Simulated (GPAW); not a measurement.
CrC, 2 atoms in the cell. The structure is cubic, space group Fm-3m (No. 225). Conventional cell: a = 4.108 Å, b = 4.108 Å, c = 4.108 Å, α = 90.00°, β = 90.00°, γ = 90.00°. Cr (site symmetry m-3m) has 6 C at 2.05 Å as nearest neighbours. C (site symmetry m-3m) is surrounded by 6 Cr at 2.05 Å. The cell comes from a database or a generator and needn't be the stable form of this composition.

- Program: GPAW 26.7.0
- Task: electron localisation function
- Functional: AM05
- Potentials or basis: PAW data sets generated in the run's folder for this functional
- Cutoff: 680 eV
- Basis: pw
- k mesh: 7 × 7 × 7
- Occupations: fermi-dirac, width 0.01 eV
- Spin: collinear spin, ferromagnetic start
- Starting moments: [3.0, 0.0] μB
- Maxiter: 150

Potentials or basis: PAW data sets generated in the run's folder for this functional, pw.

Run with:

```sh
$ gpaw-setup -f AM05 C Cr
$ OMP_NUM_THREADS=1 python run.py
```

Hardware: 1 thread of Arm Neoverse V1 (shared host).

Question: How long does it take, and how much memory?

Answer: Wall time 26 s on 1 thread of Arm Neoverse V1, with other jobs on the host, peak memory 0.14 GiB. Counts: scf iterations 20, plane waves 725, bands 14, k points 20.
